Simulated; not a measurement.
# An interface of Os on Ir, part 3 of 4

This session takes Ir and sets out to relax bulk Os, strain Os to the base's plane, then build the interface, and read its line-up and energy.

DFT r2SCAN, scalar-relativistic, plane waves, PAW. The steps go on from the part before.

## (7) Changed: chi_scale 0.1, mixing.algorithm broyden, mixing.beta 0.1, mixing.ndim 4

Contents of input.yaml:

```yaml
crystal:
  lattice:
    - [2.718280711, 0.0, 0.0]
    - [-1.3591403555, 2.3541001503, 0.0]
    - [1.3591403555, 0.7847000501, 2.2194669065]
  atoms:
    - { symbol: Ir, position: [0.0, 0.0, 0.0] }
basis:
  ecutwfc: 500
kpoints:
  mp_grid: { grid: [15, 15, 15] }
hamiltonian:
  xc: r2scan
scf:
  occupations: { method: gaussian, width: 0.1 }
  initial_density: { chi_scale: 0.1 }
  mixing: { algorithm: broyden, beta: 0.1, ndim: 4 }
output:
  forces: true
  eigenvalues: true
  stress: true
```

Command:

```sh
$ dft run input.yaml --threads 4 --pin off --max-ram 10240MiB --backend cpu --events-out ev --progress --plain --runs-dir out
```

Output:

```text
Warning: RAYON_NUM_THREADS=4 ignored (pool sized by the plan → 4); use --threads N
Engine: dft, x86_64-unknown-linux-gnu
Pseudopotentials: kind: paw
Pseudopotential: Ir, paw, valence charge 17, recommended cutoff 500 eV (meta_gga), Ir.paw
Functional definition: r2SCAN
  parameter k0 = 0.174
  parameter k1 = 0.065
  parameter a1 = 4.9479
  exchange = r2scan_x(k0 = k0, k1 = k1, a1 = a1)
  correlation = r2scan_c
Crystal: 1 atoms, lattice volume = 14.203 Å³
Basis set: ecut = 500 eV, 339 PW (Γ), exchange–correlation on 80×80×80 points (64 copies of the dense FFT grid, shifted against one another)
Bands: 13, of which v1, the nominal top of the filled ones, is band 9 counted from 1 (8 counted from 0)
Symmetry: 48 space group operations
Space group: Fm-3m (ITA 225), of the structure as read, at distance tolerance 2.4e-5 Å
k-points: 120 of 3375
Non-local potential: Ir, projectors of the file, l = 0: 3, l = 1: 2, l = 2: 2, l = 3: 1
PAW form: soft (Blöchl's): semilocal exchange-correlation on the pseudo side does not see the compensation charge
PAW frozen core: Ir, regenerated for the run's functional (the file was generated under x = pbe(κ = 0.804, μ = 0.2195149727645171), c = pbe(β = 0.06672455060314922))
PAW one-centre angular grid: Ir, 590 points (default); XC on 160 Gauss nodes
Initial density: superposition of atomic densities (chi_scale 0.1, normalization cell)
Initial wavefunctions: pseudopotential atomic-orbital guess
Functional: x = r2scan, c = r2scan; τ floored in thin density (d = 2e-4 eV/Å³)
iter 1 solved again at ethr=9.19e-4 eV; its pass at ethr=3.10e-3 eV (dr2=1.56e-1 eV) is discarded
SCF iter   1: F=—  HF=-11948.710839 eV  |F-HF|=—  |Δ(HF+E_count)|=         —  Δρ=4.29e-2  dr2=1.57e-1  dr2_τ=2.38e-2  ethr=9.19e-4  ⟨swp⟩=1.0  Hψ=10865  notcnv=0
preconditioner: auto → none  [metal: Δε(μ)=0.039 eV  Ē_g=14.804 eV  σ=0.100 eV  W_gap=0.21  n_scr=0 (ndim 4)  ℏωp=29.6 eV  f_vac=0.000  D(μ)=0.99/eV (n_scr^D=14)]
SCF iter   2: F=—  HF=-11948.727962 eV  |F-HF|=—  |Δ(HF+E_count)|=   1.71e-2  Δρ=3.66e-2  dr2=9.52e-2  dr2_τ=5.58e-3  ethr=9.19e-4  ⟨swp⟩=2.0  Hψ=1961  notcnv=0  κ⁻¹=1.0e0(r=1)
SCF iter   3: F=—  HF=-11948.726941 eV  |F-HF|=—  |Δ(HF+E_count)|=   1.02e-3  Δρ=2.60e-2  dr2=3.63e-2  dr2_τ=2.97e-3  ethr=5.60e-4  ⟨swp⟩=1.9  Hψ=2053  notcnv=0  κ⁻¹=3.1e-1(r=2)
SCF iter   4: F=—  HF=-11948.728281 eV  |F-HF|=—  |Δ(HF+E_count)|=   1.34e-3  Δρ=1.34e-2  dr2=4.85e-3  dr2_τ=1.21e-3  ethr=2.14e-4  ⟨swp⟩=2.4  Hψ=2760  notcnv=0  κ⁻¹=8.8e-3(r=3)
SCF iter   5: F=—  HF=-11948.729091 eV  |F-HF|=—  |Δ(HF+E_count)|=   8.10e-4  Δρ=1.13e-2  dr2=3.54e-3  dr2_τ=8.50e-4  ethr=2.85e-5  ⟨swp⟩=1.0  Hψ=1696  notcnv=0  κ⁻¹=2.0e-3(r=4)
SCF iter   6: F=—  HF=-11948.731752 eV  |F-HF|=—  |Δ(HF+E_count)|=   2.66e-3  Δρ=5.71e-4  dr2=2.26e-5  dr2_τ=5.50e-6  ethr=2.08e-5  ⟨swp⟩=2.0  Hψ=1998  notcnv=0  κ⁻¹=1.0e-4(r=4)
SCF iter   7: F=—  HF=-11948.731787 eV  |F-HF|=—  |Δ(HF+E_count)|=   3.53e-5  Δρ=4.58e-4  dr2=1.34e-5  dr2_τ=1.57e-6  ethr=1.33e-7  ⟨swp⟩=2.6  Hψ=2564  notcnv=0  κ⁻¹=4.7e-5(r=4)
SCF iter   8: F=—  HF=-11948.731800 eV  |F-HF|=—  |Δ(HF+E_count)|=   1.26e-5  Δρ=3.62e-4  dr2=7.98e-6  dr2_τ=1.34e-6  ethr=7.90e-8  ⟨swp⟩=2.0  Hψ=1684  notcnv=0  κ⁻¹=4.3e-5(r=4)
SCF iter   9: F=—  HF=-11948.731813 eV  |F-HF|=—  |Δ(HF+E_count)|=   1.37e-5  Δρ=1.41e-4  dr2=1.40e-6  dr2_τ=9.04e-7  ethr=4.69e-8  ⟨swp⟩=2.0  Hψ=2085  notcnv=0  κ⁻¹=1.2e-4(r=4)
SCF iter  10: F=—  HF=-11948.731817 eV  |F-HF|=—  |Δ(HF+E_count)|=   3.97e-6  Δρ=6.88e-5  dr2=1.96e-7  dr2_τ=1.18e-8  ethr=8.25e-9  ⟨swp⟩=2.0  Hψ=2112  notcnv=0  κ⁻¹=6.9e-4(r=4)
SCF iter  11: F=—  HF=-11948.731817 eV  |F-HF|=—  |Δ(HF+E_count)|=   1.82e-7  Δρ=5.26e-5  dr2=1.13e-7  dr2_τ=5.33e-9  ethr=5.88e-10  ⟨swp⟩=4.9  Hψ=6066  notcnv=0  κ⁻¹=3.5e-4(r=4)
SCF iter  12: F=-11948.731818 eV  HF=-11948.731818 eV  |F-HF|=3.33e-8  |Δ(HF+E_count)|=   1.57e-7  Δρ=2.37e-5  dr2=4.18e-8  dr2_τ=9.04e-10  ethr=5.88e-10  ⟨swp⟩=5.0  Hψ=6431  notcnv=0
SCF 1 converged in 12 iterations: F = -11948.731818 eV  dr2 = 4.18e-8
SCF converged after 12 iterations
Stability not checked: this state was not tested for a lower state beside it, because the mixer in use, unlike msr1, does not test its closes by its own steps (another_mixer; see scf.mixing.algorithm and scf.lower_state_search)
Free energy (F): -11948.731818 eV
Harris-Foulkes:  -11948.731818 eV  (|F-HF|=3.33e-8)
Internal energy: -11948.726995 eV  (E = F + TS)
E sigma→0 (E₀):  -11948.729406 eV
Entropy (-TS):   -0.004823 eV (-4.823 meV/atom)
Fermi energy:    25.512548 eV
--- Per-component energies (eV) ---
  E_band       = -102.570686
  E_kinetic    = 623.472312
  E_local      = -1070.587902  (includes V_loc(G=0)·N_el)
  E_nonlocal   = 73.911497
  E_hartree    = 411.600120
  E_xc         = -255.487285
  E_vxc        = -333.596669  (∫ρ·V_xc dr)
  E_paw        = -9249.691165  (= ΣΔE_a)
  E_vpaw       = -239.671013  (= ΣTr[D̂ρ^β])
  E_aug_tail   = -0.000017  (compensation charges beyond the density's cutoff)
  E_vtau       = 20.706794  (kinetic-family band-sum trace: ∫τ·v_τ [+ j·A + Jᵃ·Aᵃ] dr)
  E_ewald      = -2481.627660
  E_core_change = -0.316894  (= ΣΔE_core)
  E_smearing   = -0.004823  (= −TS)
  E_closure    = 0.000000  (closes the sum)
  Σ components = -11948.731818   (vs F -11948.731818, Δ=0.00e0)
--- Forces (eV/Å), atoms counted from 1 ---
  atom   1  Ir    -0.00000000    -0.00000000    -0.00000000
  max |Σ_I F_I| component: 1.23e-32 eV/Å
--- Stress (GPa, compression-positive) ---
       -0.110701      -0.000000      -0.000000
        0.000000      -0.110701      -0.000000
       -0.000000       0.000000      -0.110701
  P = ⅓ Tr σ = -0.1107 GPa (-1.107 kbar)
--- Band table (eV; the first three rows and the last of 120) ---
  k-point 0: bands = ["-69.4812", "-25.3141", "-25.3141", "-25.3141", "13.9855", "21.4714", "21.4714", "21.4714", "24.1679", "24.1679", "39.7203", "45.4934", "45.4934"]
  k-point 1: bands = ["-69.4780", "-25.3518", "-25.3192", "-25.3192", "14.1924", "21.3609", "21.5594", "21.5594", "24.1114", "24.1114", "40.0743", "44.6107", "45.8336"]
  k-point 2: bands = ["-69.4690", "-25.4576", "-25.3337", "-25.3337", "14.7801", "21.0994", "21.7710", "21.7710", "24.0130", "24.0130", "41.0001", "42.9195", "46.8147"]
  k-point 119: bands = ["-69.3834", "-25.8881", "-25.8501", "-25.6220", "19.0074", "20.0785", "20.7648", "23.6193", "26.9065", "33.4290", "34.6319", "35.7343", "39.5867"]
```

It took 1.2 s on 4 threads of Intel Xeon Platinum 8488C (Sapphire Rapids), shared host; peak memory 0.36 GiB.

| run | ending | energy change | pressure (GPa) | gap (eV) | force (eV/Å) | cycles | time |
| --- | --- | --- | --- | --- | --- | --- | --- |
| step 6 | converged | 0 | -0.1 | 0.00 | 0.00 | 6 | 0.91 s |
| variant | converged | 0.0 meV/atom | -0.1 | 0.00 | 0.00 | 12 | 1.2 s |

The changed start and mixing doesn't alter the result here (within 0.5 meV/atom). Cost: 12 SCF cycles against 6.

The bulk reference has the slab's in-plane cell, mesh and smearing. Its energy with the smearing taken to zero: -11948.7294 eV/atom.

## (8) Os strained to the base's plane

The (111) plane of Os is fitted to the (111) plane of Ir, a strain of +0.3 % along x and +0.3 % along y; the third vector and the atoms relax.

Contents of input.yaml:

```yaml
crystal:
  lattice:
    - [2.718280711, 0.0, 0.0]
    - [-1.3591403555, 2.3541001503, 0.0]
    - [1.3591403555, 0.7847000501, 2.2037596335]
  atoms:
    - { symbol: Os, position: [0.0, 0.0, 0.0] }
basis:
  ecutwfc: 500
kpoints:
  mp_grid: { grid: [15, 15, 16] }
hamiltonian:
  xc: r2scan
scf:
  occupations: { method: gaussian, width: 0.1 }
output:
  forces: true
  stress: true
  eigenvalues: true
relax:
  adjacent_minimum: "off"
  f_tol: 0.01
  max_steps: 50
  cell: { fix: [a, b, gamma], stress_tol: 0.1 }
```

Command:

```sh
$ dft run input.yaml --threads 4 --pin off --max-ram 10240MiB --backend cpu --events-out ev --progress --plain --runs-dir out
```

Output:

```text
Warning: crystal.symmetry: narrowed to the stabiliser of the k-point mesh — unitary ops 12 → 4; excluded 8 operations that carry a point of the 15×15×16 mesh (shift [0, 0, 0]) off the mesh (the run samples exactly the mesh kpoints.mp_grid names, as under crystal.symmetry.detect: false, and its converged state has the mesh's symmetry, not the crystal's; ε∞, the Born charges and the force constants of a linear response (`dielectric:` by the response, `phonons.method: dfpt`) are averaged over those of the crystal's operations that the state keeps within a tolerance, where `mesh_tensors`, `unaveraged_element` or `gamma_mean_max_change_ev_ang2` stands beside them; a row that `dielectric.field_direction` solves alone is averaged likewise, with nothing beside; a Γ-centred mesh of equal divisions is mapped onto itself by every operation and keeps the whole group, as does a half-shifted one under kpoints.further_shifts: images)
Warning: RAYON_NUM_THREADS=4 ignored (pool sized by the plan → 4); use --threads N
[... 9 set-up lines as earlier in the session ...]
Crystal: 1 atoms, lattice volume = 14.102 Å³
Basis set: ecut = 500 eV, 339 PW (Γ), exchange–correlation on 80×80×80 points (64 copies of the dense FFT grid, shifted against one another)
Bands: 12, of which v1, the nominal top of the filled ones, is band 8 counted from 1 (7 counted from 0)
Symmetry: 4 space group operations
k-points: 968 of 3600
[... 7 set-up lines as earlier in the session ...]
SCF iter   1: F=—  HF=-11397.467724 eV  |F-HF|=—  |Δ(HF+E_count)|=         —  Δρ=9.83e-3  dr2=5.25e-3  dr2_τ=2.01e-2  ethr=1.77e-3  ⟨swp⟩=5.0  Hψ=64215  notcnv=0
preconditioner: auto → none  [metal: Δε(μ)=0.005 eV  Ē_g=12.534 eV  σ=0.100 eV  W_gap=0.03  n_scr=0 (ndim 8)  ℏωp=28.0 eV  f_vac=0.000  D(μ)=0.56/eV (n_scr^D=0)]
SCF iter   2: F=—  HF=-11397.485451 eV  |F-HF|=—  |Δ(HF+E_count)|=   1.77e-2  Δρ=4.21e-3  dr2=4.87e-4  dr2_τ=3.15e-4  ethr=3.28e-5  ⟨swp⟩=2.0  Hψ=26921  notcnv=0  defer=125
SCF iter   3: F=—  HF=-11397.485970 eV  |F-HF|=—  |Δ(HF+E_count)|=   5.18e-4  Δρ=1.32e-3  dr2=4.27e-5  dr2_τ=2.43e-5  ethr=3.04e-6  ⟨swp⟩=2.7  Hψ=15143  notcnv=0  defer=125
SCF iter   4: F=—  HF=-11397.486034 eV  |F-HF|=—  |Δ(HF+E_count)|=   6.44e-5  Δρ=1.00e-4  dr2=5.75e-7  dr2_τ=6.53e-8  ethr=2.67e-7  ⟨swp⟩=2.0  Hψ=15623  notcnv=0  defer=125
iter 5 did not close the SCF: its close was put off for the readings that it lacked (scf_convergence_deferred on its scf_iter line)
SCF iter   5: F=-11397.486036 eV  HF=-11397.486036 eV  |F-HF|=2.79e-8  |Δ(HF+E_count)|=   1.99e-6  Δρ=2.26e-5  dr2=5.26e-8  dr2_τ=1.16e-8  ethr=3.60e-9  ⟨swp⟩=2.1  Hψ=18461  notcnv=0  defer=125
SCF iter   6: F=-11397.486036 eV  HF=-11397.486036 eV  |F-HF|=2.06e-10  |Δ(HF+E_count)|=   7.93e-9  Δρ=3.57e-6  dr2=9.98e-10  dr2_τ=2.05e-10  ethr=3.29e-10  ⟨swp⟩=2.6  Hψ=40574  notcnv=0
SCF 1 converged in 6 iterations: F = -11397.486036 eV  dr2 = 9.98e-10
relax step   1: F+E_penalty+E_count = -11397.48603593 eV  Δ(F+E_penalty+E_count) = +0.000e0 eV  max|allowed force component| = 0.000e0 eV/Å  Δτ_max = 0.0000 Å  P = -1.152 GPa  Ω = 14.102 Å³  fix = [a, b, gamma]  reactions: a -3.755, b -2.436 GPa; gamma +0.761 GPa/rad  (6 SCF iters, dr2 threshold 1.00e-7 eV, accepted)
Crystal: 1 atoms, lattice volume = 14.226 Å³
[... 2 set-up lines as earlier in the session ...]
iter 1 solved again at ethr=1.17e-6 eV; its pass at ethr=3.10e-3 eV (dr2=1.88e-4 eV) is discarded
SCF iter   1: F=—  HF=-11397.481879 eV  |F-HF|=—  |Δ(HF+E_count)|=         —  Δρ=1.29e-3  dr2=2.11e-4  dr2_τ=4.19e-3  ethr=1.17e-6  ⟨swp⟩=1.9  Hψ=82741  notcnv=0
preconditioner: auto → none  [metal: Δε(μ)=0.003 eV  Ē_g=12.401 eV  σ=0.100 eV  W_gap=0.02  n_scr=0 (ndim 8)  ℏωp=27.8 eV  f_vac=0.000  D(μ)=0.57/eV (n_scr^D=0)]
SCF iter   2: F=—  HF=-11397.485008 eV  |F-HF|=—  |Δ(HF+E_count)|=   3.13e-3  Δρ=3.35e-4  dr2=7.85e-6  dr2_τ=7.75e-6  ethr=1.17e-6  ⟨swp⟩=2.0  Hψ=18421  notcnv=0
SCF iter   3: F=—  HF=-11397.485006 eV  |F-HF|=—  |Δ(HF+E_count)|=   2.56e-6  Δρ=1.42e-4  dr2=8.93e-7  dr2_τ=3.49e-7  ethr=4.90e-8  ⟨swp⟩=2.5  Hψ=17744  notcnv=0
SCF iter   4: F=-11397.485007 eV  HF=-11397.485007 eV  |F-HF|=1.34e-7  |Δ(HF+E_count)|=   1.46e-6  Δρ=4.44e-5  dr2=8.41e-8  dr2_τ=4.00e-8  ethr=6.25e-10  ⟨swp⟩=3.1  Hψ=48590  notcnv=0
SCF 2 converged in 4 iterations: F = -11397.485007 eV  dr2 = 8.41e-8
relax step   2: F+E_penalty+E_count = -11397.48500738 eV  Δ(F+E_penalty+E_count) = +1.029e-3 eV  max|allowed force component| = 0.000e0 eV/Å  Δτ_max = 0.0000 Å  P = -4.738 GPa  Ω = 14.226 Å³  energy of the carried Pulay correction = -8.287e-5 eV  fix = [a, b, gamma]  (4 SCF iters, dr2 threshold 1.00e-7 eV, rejected (line search))
Crystal: 1 atoms, lattice volume = 14.145 Å³
iter 1 solved again at ethr=2.68e-7 eV; its pass at ethr=3.10e-3 eV (dr2=4.29e-5 eV) is discarded
SCF iter   1: F=—  HF=-11397.485131 eV  |F-HF|=—  |Δ(HF+E_count)|=         —  Δρ=7.88e-4  dr2=7.72e-5  dr2_τ=1.73e-3  ethr=2.68e-7  ⟨swp⟩=3.1  Hψ=84841  notcnv=0
eigensolver tolerance schedule calibrated: the retry pair's looser diagonalisation under-reported the residual by θ = 0.45 (0.11/decade); ethr = c·dr2/N_el runs at the constant in force after the calibration composes with the one it found (an armed cap, an earlier calibration), c = 8.3e-2
preconditioner: auto → none  [metal: Δε(μ)=0.010 eV  Ē_g=12.484 eV  σ=0.100 eV  W_gap=0.06  n_scr=0 (ndim 8)  ℏωp=27.9 eV  f_vac=0.000  D(μ)=0.56/eV (n_scr^D=0)]
SCF iter   2: F=—  HF=-11397.486379 eV  |F-HF|=—  |Δ(HF+E_count)|=   1.25e-3  Δρ=1.76e-4  dr2=2.10e-6  dr2_τ=2.54e-6  ethr=2.68e-7  ⟨swp⟩=2.0  Hψ=19330  notcnv=0
SCF iter   3: F=—  HF=-11397.486375 eV  |F-HF|=—  |Δ(HF+E_count)|=   4.12e-6  Δρ=7.32e-5  dr2=2.42e-7  dr2_τ=1.01e-7  ethr=1.10e-8  ⟨swp⟩=2.2  Hψ=16463  notcnv=0
SCF iter   4: F=—  HF=-11397.486375 eV  |F-HF|=—  |Δ(HF+E_count)|=   3.91e-7  Δρ=2.23e-5  dr2=2.11e-8  dr2_τ=1.10e-8  ethr=1.26e-9  ⟨swp⟩=2.6  Hψ=18597  notcnv=0
SCF iter   5: F=—  HF=-11397.486375 eV  |F-HF|=—  |Δ(HF+E_count)|=   3.87e-8  Δρ=2.00e-6  dr2=1.92e-10  dr2_τ=6.26e-11  ethr=1.10e-10  ⟨swp⟩=2.2  Hψ=17936  notcnv=0
SCF iter   6: F=-11397.486375 eV  HF=-11397.486375 eV  |F-HF|=7.28e-12  |Δ(HF+E_count)|=  2.62e-10  Δρ=5.39e-7  dr2=1.33e-11  dr2_τ=2.48e-12  ethr=1.00e-12  ⟨swp⟩=4.6  Hψ=39102  notcnv=0
SCF 3 converged in 6 iterations: F = -11397.486375 eV  dr2 = 1.33e-11
relax step   3: F+E_penalty+E_count = -11397.48637515 eV  Δ(F+E_penalty+E_count) = -3.392e-4 eV  max|allowed force component| = 0.000e0 eV/Å  Δτ_max = 0.0000 Å  P = -2.438 GPa  Ω = 14.145 Å³  energy of the carried Pulay correction = -2.909e-5 eV  fix = [a, b, gamma]  reactions: a -4.445, b -2.801 GPa; gamma +0.949 GPa/rad  (6 SCF iters, accepted)
[... 1 set-up line as earlier in the session ...]
iter 1 solved again at ethr=2.03e-8 eV; its pass at ethr=3.10e-3 eV (dr2=3.25e-6 eV) is discarded
SCF iter   1: F=—  HF=-11397.486374 eV  |F-HF|=—  |Δ(HF+E_count)|=         —  Δρ=2.45e-4  dr2=1.50e-7  dr2_τ=3.49e-8  ethr=2.03e-8  ⟨swp⟩=2.9  Hψ=93692  notcnv=0
preconditioner: auto → none  [metal: Δε(μ)=0.012 eV  Ē_g=12.478 eV  σ=0.100 eV  W_gap=0.07  n_scr=0 (ndim 8)  ℏωp=27.9 eV  f_vac=0.000  D(μ)=0.56/eV (n_scr^D=0)]
SCF iter   2: F=—  HF=-11397.486394 eV  |F-HF|=—  |Δ(HF+E_count)|=   2.03e-5  Δρ=1.22e-4  dr2=3.70e-8  dr2_τ=6.11e-7  ethr=9.36e-10  ⟨swp⟩=2.3  Hψ=14315  notcnv=0
SCF iter   3: F=—  HF=-11397.486404 eV  |F-HF|=—  |Δ(HF+E_count)|=   9.22e-6  Δρ=1.99e-6  dr2=1.67e-10  dr2_τ=1.69e-10  ethr=2.31e-10  ⟨swp⟩=2.0  Hψ=15494  notcnv=0
SCF iter   4: F=-11397.486404 eV  HF=-11397.486404 eV  |F-HF|=3.82e-11  |Δ(HF+E_count)|=   1.16e-9  Δρ=5.98e-7  dr2=2.28e-11  dr2_τ=8.51e-12  ethr=1.00e-12  ⟨swp⟩=4.5  Hψ=40957  notcnv=0
SCF 4 converged in 4 iterations: F = -11397.486404 eV  dr2 = 2.28e-11
relax step   4: F+E_penalty+E_count = -11397.48640371 eV  Δ(F+E_penalty+E_count) = -2.856e-5 eV  max|allowed force component| = 0.000e0 eV/Å  Δτ_max = 0.0000 Å  P = -2.436 GPa  Ω = 14.145 Å³  fix = [a, b, gamma]  reactions: a -4.444, b -2.801 GPa; gamma +0.949 GPa/rad  stress off target by 6.47e-2 GPa on what of the cell is left free  SCF on the basis re-selected at this cell (its energy is not comparable with the rows above)  (4 SCF iters)
basis re-selected at this cell: Δ(F+E_penalty+E_count) = -2.856e-5 eV, ΔP = +0.001 GPa vs the last step (what re-selecting the basis moved, of the pressure what is left beyond the Pulay correction that the steps carried, after the strain that the cell walked since its last selection, with what the two solves' SCF thresholds leave and, on support functions, any second-order correction that the steps lacked; it is no measure of the basis error at this ecutwfc). This SCF's stress stands 6.47e-2 GPa from its target on what of the cell is left free (relax.cell.stress_tol is 1.00e-1 GPa) and its largest allowed force component is 0.00e0 eV/Å (relax.f_tol is 1.00e-2 eV/Å): within both
SCF converged after 4 iterations
Free energy (F): -11397.486404 eV
Harris-Foulkes:  -11397.486404 eV  (|F-HF|=3.82e-11)
Internal energy: -11397.483593 eV  (E = F + TS)
E sigma→0 (E₀):  -11397.484998 eV
Entropy (-TS):   -0.002811 eV (-2.811 meV/atom)
Fermi energy:    25.349092 eV
--- Per-component energies (eV) ---
  E_band       = -86.525594
  E_kinetic    = 562.832799
  E_local      = -795.303183  (includes V_loc(G=0)·N_el)
  E_nonlocal   = -1.385305
  E_hartree    = 329.830662
  E_xc         = -252.857317
  E_vxc        = -314.063153  (∫ρ·V_xc dr)
  E_paw        = -9039.003893  (= ΣΔE_a)
  E_vpaw       = -216.635135  (= ΣTr[D̂ρ^β])
  E_aug_tail   = -0.000150  (compensation charges beyond the density's cutoff)
  E_vtau       = 18.367084  (kinetic-family band-sum trace: ∫τ·v_τ [+ j·A + Jᵃ·Aᵃ] dr)
  E_ewald      = -2201.212194
  E_core_change = -0.385013  (= ΣΔE_core)
  E_smearing   = -0.002811  (= −TS)
  E_closure    = -0.000000  (closes the sum)
  Σ components = -11397.486404   (vs F -11397.486404, Δ=0.00e0)
--- Forces (eV/Å), atoms counted from 1 ---
  atom   1  Os     0.00000000     0.00000000     0.00000000
  max |Σ_I F_I| component: 0.00e0 eV/Å
--- Stress (GPa, compression-positive) ---
       -3.683042      -0.105005       0.000018
       -0.105005      -3.561792       0.000011
        0.000018       0.000011      -0.064604
  P = ⅓ Tr σ = -2.4365 GPa (-24.365 kbar)
--- Band table (eV; the first three rows and the last of 968) ---
  k-point 0: bands = ["-63.1374", "-21.3715", "-21.3692", "-21.3638", "14.1363", "22.2654", "22.2706", "22.3400", "25.3902", "25.4069", "39.2705", "45.2275"]
  k-point 1: bands = ["-63.1332", "-21.4113", "-21.3756", "-21.3753", "14.3293", "22.2167", "22.3546", "22.3589", "25.3236", "25.3397", "39.6252", "44.5364"]
  k-point 2: bands = ["-63.1212", "-21.5398", "-21.3929", "-21.3926", "14.8801", "21.9174", "22.5752", "22.5801", "25.1896", "25.2035", "40.5591", "43.0053"]
  k-point 967: bands = ["-63.0276", "-22.4765", "-21.5450", "-21.5241", "17.5354", "21.9202", "22.2806", "24.6167", "27.8676", "28.4129", "34.5894", "39.3239"]
--- Relaxed structure (3 steps of the walk, 2 accepted, 1 SCFs on fresh bases) ---
  F+E_penalty+E_count = -11397.48640371 eV   max|allowed force component| = 0.000e0 eV/Å   (the final SCF, on the basis selected at the relaxed cell)
  cell:  # Å, volume = 14.1454 Å³
    - [2.7182804614930034, -1.4403852777277747e-7, 0.0011646133738471144]
    - [-1.3591403554875259, 2.35410015032161, -3.3363644146698254e-17]
    - [1.3600843624193333, 0.7852450727633992, 2.2113061857050034]
  atoms:
    - { symbol: Os, position: [0.0, 0.0, 0.0] }
```

Wall time 17 s (4 threads of Intel Xeon Platinum 8488C (Sapphire Rapids), shared host); peak memory 0.62 GiB.

The steps of the relaxation:

```csv
step,energy from step 1 (eV/cell),largest force component (eV/Å),pressure (GPa),volume (Å³)
1,0.0000,0.0000,-1.15,14.10
2,0.0010,0.0000,-4.74,14.23
3,-0.0003,0.0000,-2.44,14.15
4,-0.0004,0.0000,-2.44,14.15
```

Step 1 is the start. Step 4 repeats the geometry before it on a plane-wave basis chosen anew for that cell, so its energy need not be comparable with the rows above. Step 2 was tried and not accepted.

Lengths and angles in the start's conventional setting:

|  | before | after | change |
| --- | --- | --- | --- |
| a (Å) | 2.718 | 2.718 | 0.0 % |
| b (Å) | 2.718 | 2.718 | 0.0 % |
| c (Å) | 6.611 | 6.632 | +0.3 % |
| β (°) | 90.00 | 89.95 | -0.1 % |
| volume (Å³/atom) | 14.10 | 14.15 | +0.3 % |
| shortest distance (Å) | 2.705 | 2.710 | +0.2 % |
| space group (0.01 Å) | R-3m | R-3m | same |

The pressure that remains comes from the held plane.

## (9) Single point of the strained film

Contents of input.yaml:

```yaml
crystal:
  lattice:
    - [2.7182804615, -1.44e-07, 0.0011646134]
    - [-1.3591403555, 2.3541001503, 0.0]
    - [1.3600843624, 0.7852450728, 2.2113061857]
  atoms:
    - { symbol: Os, position: [0.0, 0.0, 0.0] }
basis:
  ecutwfc: 500
kpoints:
  mp_grid: { grid: [15, 15, 16] }
hamiltonian:
  xc: r2scan
scf:
  occupations: { method: gaussian, width: 0.1 }
output:
  forces: true
  stress: true
  eigenvalues: true
```

Command:

```sh
$ dft run input.yaml --threads 4 --pin off --max-ram 10240MiB --backend cpu --events-out ev --progress --plain --runs-dir out
```

Output, cut to the lines that bear on the results:

```text
[...]
SCF converged after 6 iterations
Free energy (F): -11397.486404 eV
[...]
E sigma→0 (E₀):  -11397.484998 eV
Entropy (-TS):   -0.002811 eV (-2.811 meV/atom)
Fermi energy:    25.349063 eV
[...]
--- Forces (eV/Å), atoms counted from 1 ---
  atom   1  Os     0.00000000     0.00000000    -0.00000000
[...]
--- Stress (GPa, compression-positive) ---
       -3.683164      -0.104967       0.000022
       -0.104967      -3.561959       0.000013
        0.000022       0.000013      -0.064608
  P = ⅓ Tr σ = -2.4366 GPa (-24.366 kbar)
--- Band table (eV; the first three rows and the last of 968) ---
  k-point 0: bands = ["-63.1374", "-21.3715", "-21.3693", "-21.3639", "14.1363", "22.2654", "22.2706", "22.3400", "25.3901", "25.4068", "39.2705", "45.2275"]
[...]
```

It took 3.7 s on 4 threads of Intel Xeon Platinum 8488C (Sapphire Rapids), shared host; peak memory 0.57 GiB.

[end of part 3 of 4]
